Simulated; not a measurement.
# HfB: response to strain

HfB is deformed so: zz strain of +2 %. What stress and forces result, by LAPW, PAW and all-electron datasets made for the crystal?

Method: DFT LDA, scalar-relativistic.

## (1) The system as given

Symmetry: Fm-3m, No. 225, cubic system. Conventional cell: a = 4.620 Å, b = 4.620 Å, c = 4.620 Å, α = 90.00°, β = 90.00°, γ = 90.00°. Around Hf (site symmetry m-3m) lie 6 B at 2.31 Å. B (site symmetry m-3m) has 6 Hf at 2.31 Å as nearest neighbours.

As a file:

```
Hf B
1.0
     0.00000    2.31000    2.31000
     2.31000    0.00000    2.31000
     2.31000    2.31000    0.00000
Hf B
1 1
Direct
  0.50000 0.50000 0.50000
  0.00000 0.00000 0.00000
```

Atoms are numbered in the order of the input: Hf1, B2.

## (2) After the deformation

Space group Fm-3m before, I4/mmm after.

## (3) Full-potential LAPW

input.yaml

```yaml
crystal:
  lattice:
    - [0.0, 2.31, 2.3562]
    - [2.31, 0.0, 2.3562]
    - [2.31, 2.31, 0.0]
  atoms:
    - { symbol: Hf, position: [0.5, 0.5, 0.5] }
    - { symbol: B, position: [0.0, 0.0, 0.0] }
kpoints:
  mp_grid: { grid: [15, 15, 15] }
  band_path:
    path:
      - [0.0, 0.0, 0.0]
      - [0.0, 0.5, 0.5]
      - [0.25, 0.75, 0.5]
      - [0.0, 0.5, 0.0]
      - [0.0, 0.0, 0.0]
      - [0.5, 0.5, 0.0]
      - [0.3701460977, 0.6298539023, 0.0]
      - [-0.3701460977, 0.3701460977, 0.0]
      - [0.0, 0.0, 0.0]
    npoints: 5
scf:
  occupations: { method: fermi_dirac, width: 0.05 }
hamiltonian:
  xc: lda
  pseudopotentials: { kind: all_electron, lapw: { basis_error: 0.00025 } }
output:
  forces: true
  stress: true
  eigenvalues: true
```

The run is started by

```bash
> dft run input.yaml --threads 1 --pin off --max-ram 3072MiB --backend cpu --events-out ev --progress --plain --runs-dir out
```

The log of the run:

```text
LAPW: plane waves up to 9.363 Å⁻¹, error target 2.5e-4 eV per atom; small_component_spin mean_spin; B in spheres of 0.916 Å, 5 of its electrons in bands, Dirac shells []; Hf in spheres of 1.394 Å, 42 of its electrons in bands, Dirac shells []
Engine: dft
Pseudopotentials: kind: all_electron
Pseudopotential: Hf, LAPW, valence charge 42, Koelling and Harmon's equation, gaussian nucleus
Pseudopotential: B, LAPW, valence charge 5, Koelling and Harmon's equation, gaussian nucleus
Functional definition: SPW92
  exchange = slater_x
  correlation = pw_c
Crystal: 2 atoms, lattice volume = 25.146 Å³
Basis set: ecut = 334.02425903942344 eV, 339 PW (Γ), exchange–correlation at level 2
Bands: 29, of which v1, the nominal top of the filled ones, is band 24 counted from 1 (23 counted from 0)
Symmetry: 16 space group operations
Space group: I4/mmm (ITA 139), of the structure as read, at distance tolerance 2.9e-5 Å
k-points: 288 of 3375
Non-local potential: Hf, projectors of the file, none
Non-local potential: B, projectors of the file, none
Initial density: superposition of atomic densities (chi_scale 0.1, normalization cell, long waves kept (reshape's long-wave potential 0.00 eV rms))
Initial wavefunctions: plane waves of lowest kinetic energy (no species holds an atomic orbital)
Functional: x = slater, c = lda
iter 1 solved again at ethr=4.81e-3 eV; its pass at ethr=1.00e-1 eV (dr2=2.26e0 eV) is discarded
SCF iter   1: F=—  HF=-410677.745590 eV  |F-HF|=—  |Δ(HF+E_count)|=         —  Δρ=7.95e-2  dr2=2.26e0  ethr=4.81e-3  ⟨swp⟩=2.0  Hψ=50721  notcnv=0
preconditioner: auto → Kerker (q_TF=auto, 3.028 Å⁻¹)  [metal: Δε(μ)=0.004 eV  Ē_g=17.959 eV  σ=0.050 eV  W_gap=0.02  n_scr=14 (ndim 8)  ℏωp=38.5 eV  f_vac=0.000  D(μ)=1.16/eV (n_scr^D=14)]
SCF iter   2: F=—  HF=-410676.929951 eV  |F-HF|=—  |Δ(HF+E_count)|=   8.16e-1  Δρ=3.19e-2  dr2=3.76e-1  ethr=4.81e-3  ⟨swp⟩=2.8  Hψ=25160  notcnv=0
SCF iter   3: F=—  HF=-410676.851379 eV  |F-HF|=—  |Δ(HF+E_count)|=   7.86e-2  Δρ=2.07e-2  dr2=1.61e-1  ethr=8.00e-4  ⟨swp⟩=2.0  Hψ=25350  notcnv=0
SCF iter   4: F=—  HF=-410676.788208 eV  |F-HF|=—  |Δ(HF+E_count)|=         —  Δρ=1.11e-2  dr2=4.56e-2  ethr=3.43e-4  ⟨swp⟩=2.0  Hψ=23677  notcnv=0
the basis was enlarged: its passes take 708.6 KiB over the memory plan, 1 of 1 planned eigensolver slots
iter 5 solved again at ethr=2.17e-6 eV; its pass at ethr=9.71e-5 eV (dr2=1.02e-3 eV) is discarded
SCF iter   5: F=—  HF=-410676.781859 eV  |F-HF|=—  |Δ(HF+E_count)|=   6.35e-3  Δρ=1.94e-3  dr2=1.02e-3  ethr=2.17e-6  ⟨swp⟩=2.0  Hψ=42447  notcnv=0
SCF iter   6: F=—  HF=-410676.781903 eV  |F-HF|=—  |Δ(HF+E_count)|=   4.38e-5  Δρ=8.41e-4  dr2=2.42e-4  ethr=2.17e-6  ⟨swp⟩=2.0  Hψ=24078  notcnv=0
SCF iter   7: F=—  HF=-410676.781887 eV  |F-HF|=—  |Δ(HF+E_count)|=   1.61e-5  Δρ=1.45e-4  dr2=6.19e-6  ethr=5.15e-7  ⟨swp⟩=2.0  Hψ=24078  notcnv=0
SCF iter   8: F=—  HF=-410676.781886 eV  |F-HF|=—  |Δ(HF+E_count)|=   6.91e-7  Δρ=3.99e-5  dr2=4.10e-7  ethr=1.32e-8  ⟨swp⟩=2.0  Hψ=24078  notcnv=0
SCF iter   9: F=-410676.781886 eV  HF=-410676.781886 eV  |F-HF|=4.37e-9  |Δ(HF+E_count)|=   7.89e-8  Δρ=7.20e-6  dr2=9.40e-9  ethr=8.73e-10  ⟨swp⟩=3.0  Hψ=24654  notcnv=0
SCF 1 converged in 9 iterations: F = -410676.781886 eV  dr2 = 9.40e-9
NSCF: frozen V_eff on 41 k-points
SCF converged after 9 iterations
Free energy (F): -410676.781886 eV
Harris-Foulkes:  -410676.781886 eV  (|F-HF|=4.37e-9)
Internal energy: -410676.773995 eV  (E = F + TS)
E sigma→0 (E₀):  -410676.777941 eV
Entropy (-TS):   -0.007891 eV (-3.946 meV/atom)
Fermi energy:    19.331984 eV
--- Per-component energies (eV) ---
  E_band       = -4096.536779
  E_kinetic    = 456759.699883
  E_xc         = -8275.469944
  E_electrostatic = -859161.003934  (all electrons and nuclei)
  E_smearing   = -0.007891  (= −TS)
  E_closure    = 0.000000  (closes the sum)
  E_atoms      = -410660.389997  (free atoms, spherical and without spin; not in F)
  Σ components = -410676.781886   (vs F -410676.781886, Δ=0.00e0)
  Basis errors (estimates in eV, not in F): energy 9.7e-5 per atom: plane waves 8.9e-5 (5.0e-5 summed), levels above the bands 1.2e-103, relativity 3.9e-9, radial functions 8.7e-6, core shells 6.5e-8; eigenvalues (radial functions only) 1.3e-6; not estimated: angular momenta, meshes, grids; target (lapw.basis_error) 2.5e-4; muffin-tin radii B 0.916 Å, Hf 1.394 Å
--- Forces (eV/Å), atoms counted from 1 ---
  atom   1  Hf    -0.00000000     0.00000000    -0.00000000
  atom   2  B      0.00000000     0.00000000     0.00000000
  max |Σ_I F_I| component: 5.92e-30 eV/Å
--- Stress (GPa, compression-positive) ---
       16.481217       0.000000       0.000000
        0.000000      16.481217       0.000000
        0.000000       0.000000       7.515516
  P = ⅓ Tr σ = 13.4927 GPa (134.927 kbar)
--- Band table (eV; the first three rows and the last of 288) ---
  k-point 0: bands = ["-351.3521", "-351.3490", "-351.3490", "-179.7307", "-179.7307", "-179.7279", "-179.7156", "-179.7122", "-149.9580", "-40.6583", "-9.1688", "-9.1688", "-9.1670", "9.3101", "9.3117", "9.3146", "9.3146", "9.3959", "9.3983", "9.3983", "9.9152", "21.2269", "21.4608", "21.4608", "23.2084", "23.2209", "23.3412", "23.3412", "23.4817"]
  k-point 1: bands = ["-351.3521", "-351.3490", "-351.3490", "-179.7307", "-179.7307", "-179.7279", "-179.7156", "-179.7122", "-149.9580", "-40.6565", "-9.1995", "-9.1716", "-9.1712", "9.3111", "9.3125", "9.3156", "9.3171", "9.3939", "9.3956", "9.3980", "10.0421", "20.9366", "21.2482", "21.4017", "22.2596", "22.3656", "23.5240", "24.5424", "24.7631"]
  k-point 2: bands = ["-351.3521", "-351.3490", "-351.3490", "-179.7307", "-179.7307", "-179.7279", "-179.7156", "-179.7122", "-149.9580", "-40.6514", "-9.2868", "-9.1816", "-9.1793", "9.3081", "9.3178", "9.3224", "9.3242", "9.3872", "9.3882", "9.3981", "10.4105", "20.0782", "20.6028", "20.7626", "22.1728", "22.2428", "23.8779", "25.9928", "26.2536"]
  k-point 287: bands = ["-351.3521", "-351.3490", "-351.3490", "-179.7307", "-179.7307", "-179.7279", "-179.7156", "-179.7122", "-149.9580", "-40.6054", "-9.7720", "-9.4109", "-9.3917", "9.3421", "9.3421", "9.3448", "9.3644", "9.3667", "9.3670", "9.3695", "12.7758", "18.1890", "18.2247", "21.4747", "21.7619", "25.7387", "26.7923", "26.8916", "28.3773"]
```

It took 64 s on 1 thread of Intel Xeon Platinum 8488C (Sapphire Rapids), shared host; peak memory 0.96 GiB.

Result: pressure 13.49 GPa; no gap.

## (4) Frozen-core PAW

input.yaml

```yaml
crystal:
  lattice:
    - [0.0, 2.31, 2.3562]
    - [2.31, 0.0, 2.3562]
    - [2.31, 2.31, 0.0]
  atoms:
    - { symbol: Hf, position: [0.5, 0.5, 0.5] }
    - { symbol: B, position: [0.0, 0.0, 0.0] }
kpoints:
  mp_grid: { grid: [15, 15, 15] }
scf:
  occupations: { method: fermi_dirac, width: 0.05 }
hamiltonian:
  xc: lda
  pseudopotentials: { kind: paw }
output:
  forces: true
  stress: true
  eigenvalues: true
  efg: { contact_densities: true }
```

The run is started by

```bash
> dft run input.yaml --threads 1 --pin off --max-ram 3072MiB --backend cpu --events-out ev --progress --plain --runs-dir out
```

The log of the run:

```text
Hf: output.efg is read without spin–orbit coupling, which moves field gradients at and beside such atoms by some per cent and up to a factor of two; PAW files take it under magnetization.noncollinear and magnetization.spin_orbit
Engine: dft
Pseudopotentials: kind: paw
Pseudopotential: Hf, paw, valence charge 26, recommended cutoff 420 eV (normal)
Pseudopotential: B, paw, valence charge 3, recommended cutoff 420 eV (normal)
Functional definition: SPW92
  exchange = slater_x
  correlation = pw_c
Crystal: 2 atoms, lattice volume = 25.146 Å³
Basis set: ecut = 420 eV, 531 PW (Γ)
Bands: 19, of which v1, the nominal top of the filled ones, is band 15 counted from 1 (14 counted from 0)
Symmetry: 16 space group operations
Space group: I4/mmm (ITA 139), of the structure as read, at distance tolerance 2.9e-5 Å
k-points: 288 of 3375
Non-local potential: Hf, projectors of the file, l = 0: 3, l = 1: 2, l = 2: 2, l = 3: 3
Non-local potential: B, projectors of the file, l = 0: 2, l = 1: 2, l = 2: 1
PAW form: soft (Blöchl's): semilocal exchange-correlation on the pseudo side does not see the compensation charge
PAW frozen core: Hf, regenerated for the run's functional, and the local potential with it (the file was generated under x = pbe(κ = 0.804, μ = 0.2195149727645171), c = pbe(β = 0.06672455060314922))
PAW frozen core: B, regenerated for the run's functional, and the local potential with it (the file was generated under x = pbe(κ = 0.804, μ = 0.2195149727645171), c = pbe(β = 0.06672455060314922))
PAW one-centre angular grid: Hf, 590 points (default); XC on 64 Gauss nodes
PAW one-centre angular grid: B, 110 points (default); XC on 64 Gauss nodes
Initial density: superposition of atomic densities (neutral atoms: chi_scale 0, normalization atom), corrected by the library's trained network
Initial wavefunctions: pseudopotential atomic-orbital guess
Functional: x = slater, c = lda
SCF iter   1: F=—  HF=-15627.414519 eV  |F-HF|=—  |Δ(HF+E_count)|=         —  Δρ=5.70e-3  dr2=8.58e-3  ethr=1.77e-3  ⟨swp⟩=5.2  Hψ=23059  notcnv=0
preconditioner: auto → Kerker (q_TF=auto, 2.794 Å⁻¹)  [metal: Δε(μ)=0.022 eV  Ē_g=18.049 eV  σ=0.050 eV  W_gap=0.11  n_scr=14 (ndim 8)  ℏωp=38.5 eV  f_vac=0.000  D(μ)=0.97/eV (n_scr^D=8)]
SCF iter   2: F=—  HF=-15627.412490 eV  |F-HF|=—  |Δ(HF+E_count)|=   2.03e-3  Δρ=3.26e-3  dr2=2.29e-3  ethr=2.96e-5  ⟨swp⟩=2.2  Hψ=10597  notcnv=0  defer=11
SCF iter   3: F=—  HF=-15627.412140 eV  |F-HF|=—  |Δ(HF+E_count)|=   3.50e-4  Δρ=1.26e-3  dr2=3.68e-4  ethr=7.90e-6  ⟨swp⟩=2.0  Hψ=8362  notcnv=0  defer=18
SCF iter   4: F=—  HF=-15627.411921 eV  |F-HF|=—  |Δ(HF+E_count)|=   2.19e-4  Δρ=3.49e-4  dr2=1.40e-5  ethr=1.27e-6  ⟨swp⟩=2.0  Hψ=8546  notcnv=0  defer=18
SCF iter   5: F=—  HF=-15627.411921 eV  |F-HF|=—  |Δ(HF+E_count)|=   3.99e-7  Δρ=9.60e-5  dr2=1.42e-6  ethr=4.81e-8  ⟨swp⟩=2.1  Hψ=9799  notcnv=0  defer=17
SCF iter   6: F=-15627.411919 eV  HF=-15627.411919 eV  |F-HF|=1.02e-8  |Δ(HF+E_count)|=   1.44e-6  Δρ=1.09e-5  dr2=2.55e-8  ethr=3.45e-10  ⟨swp⟩=4.9  Hψ=28897  notcnv=0
SCF 1 converged in 6 iterations: F = -15627.411919 eV  dr2 = 2.55e-8
SCF converged after 6 iterations
Free energy (F): -15627.411919 eV
Harris-Foulkes:  -15627.411919 eV  (|F-HF|=1.02e-8)
Internal energy: -15627.404026 eV  (E = F + TS)
E sigma→0 (E₀):  -15627.407972 eV
Entropy (-TS):   -0.007893 eV (-3.947 meV/atom)
Fermi energy:    18.952467 eV
--- Per-component energies (eV) ---
  E_band       = 97.484511
  E_kinetic    = 477.840854
  E_local      = -5083.009423  (includes V_loc(G=0)·N_el)
  E_nonlocal   = -1217.958369
  E_hartree    = 2410.556685
  E_xc         = -331.867048
  E_vxc        = -307.662688  (∫ρ·V_xc dr)
  E_paw        = -6760.326532  (= ΣΔE_a)
  E_vpaw       = 1407.151077  (= ΣTr[D̂ρ^β])
  E_aug_tail   = -0.000005  (compensation charges beyond the density's cutoff)
  E_ewald      = -5125.143264
  E_core_change = 2.503077  (= ΣΔE_core)
  E_smearing   = -0.007893  (= −TS)
  E_closure    = -0.000000  (closes the sum)
  Σ components = -15627.411919   (vs F -15627.411919, Δ=0.00e0)
--- Forces (eV/Å), atoms counted from 1 ---
  atom   1  Hf     0.00000000    -0.00000000    -0.00000000
  atom   2  B     -0.00000000     0.00000000     0.00000000
  max |Σ_I F_I| component: 9.94e-29 eV/Å
--- Stress (GPa, compression-positive) ---
       16.438926       0.000000       0.000000
        0.000000      16.438926       0.000000
        0.000000       0.000000       7.477129
  P = ⅓ Tr σ = 13.4517 GPa (134.517 kbar)
--- PAW observables at the nuclei: V_zz in 10²¹ V/m², potentials from the cell's mean, atoms counted from 1 ---
  atom   1  Hf V_zz =    +3.997781   η = 0.0000   by run symmetry: allowed
            electrostatic potential = -14185.088030 V   contact ρ = 7500205.378084 e/Å³
  atom   2  B  V_zz =    +0.054818   η = 0.0000   by run symmetry: allowed
            electrostatic potential = -337.526421 V   contact ρ = 478.050921 e/Å³
--- Band table (eV; the first three rows and the last of 288) ---
  k-point 0: bands = ["-41.0427", "-9.5517", "-9.5517", "-9.5501", "8.9163", "8.9183", "8.9214", "8.9214", "9.0021", "9.0046", "9.0046", "9.5349", "20.8485", "21.0824", "21.0824", "22.8248", "22.8409", "22.9574", "22.9574"]
  k-point 1: bands = ["-41.0409", "-9.5825", "-9.5545", "-9.5543", "8.9175", "8.9189", "8.9224", "8.9239", "9.0001", "9.0019", "9.0043", "9.6618", "20.5576", "20.8692", "21.0228", "21.8785", "21.9844", "23.1410", "24.1609"]
  k-point 2: bands = ["-41.0358", "-9.6697", "-9.5646", "-9.5622", "8.9148", "8.9240", "8.9290", "8.9310", "8.9935", "8.9945", "9.0043", "10.0303", "19.6986", "20.2227", "20.3824", "21.7929", "21.8630", "23.4951", "25.6118"]
  k-point 287: bands = ["-40.9898", "-10.1545", "-9.7935", "-9.7744", "8.9484", "8.9487", "8.9514", "8.9709", "8.9731", "8.9734", "8.9755", "12.3968", "17.8108", "17.8461", "21.0941", "21.3810", "25.3574", "26.4121", "26.5115"]
```

Run time: 6.9 s. Hardware: 1 thread of Intel Xeon Platinum 8488C (Sapphire Rapids), shared host; peak memory 0.51 GiB.

In short: pressure 13.45 GPa; no gap; Vzz Hf1 4.00 (η = 0.00), B2 0.05 (η = 0.00) (10²¹ V/m²).

(Part 1 of 2 ends here.)
